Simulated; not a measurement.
# Ru in [Kr] 4d7 5s1: an all-electron calculation

What are the levels of neutral ruthenium, how large are its shells, and how does its energy divide?

The numbers are computed with a radial shooting solver on a logarithmic mesh, Libxc functionals (Dirac Kohn-Sham, BLYP, spin-unpolarised, spherical densities, point nucleus; open shells fill j = l - 1/2 first), except any that are marked as measured or tabulated.

## 1. What is computed

| Item | Value |
| --- | --- |
| element | ruthenium (Z = 44) |
| charge | 0 |
| electrons | 44 |
| configuration | [Kr] 4d7 5s1 |

## 2. The calculation

Settings of this run:

```text
Z 44
configuration [Kr] 4d7 5s1
relativity Dirac
functional b88,lyp
spin unpolarised
j_filling energy
nucleus point
c 137.035999084
```

Command:

```console
$ python run_ks.py task.json out
```

This one command runs every case of the session in turn.

**Question.** What will this run give?

As calculated:

```
                        quantity                   value
                    total energy     -4532.10890 hartree
exchange-correlation share of it                  2.96 %
                            −T/E                  1.0407
          highest occupied level        5s1/2, -4.232 eV
    most extended occupied level  5s1/2, <r> = 3.39 bohr
 radius at density 0.001 e/bohr³               4.52 bohr
    maxima of the radial density                       4
         ionisation energy, NIST         7.361 (exp.) eV
```

The radial density shows 4 maxima for 5 occupied principal shells; where shells overlap, one shows as a shoulder or not at all. Relativity lifts −T/E to 1.041. The top level binds by 4.232 eV, 57 % of the NIST ionisation energy of 7.361 eV; the potential of a semilocal functional falls off too fast, so its top eigenvalue is too shallow. Spin polarisation and multiplet splitting are left out.

**Sources of the measured values.**

NIST reports: ionisation energy of Ru 7.3605 eV.

The run behind this took 0.18 s of wall time on one thread (processor not recorded).
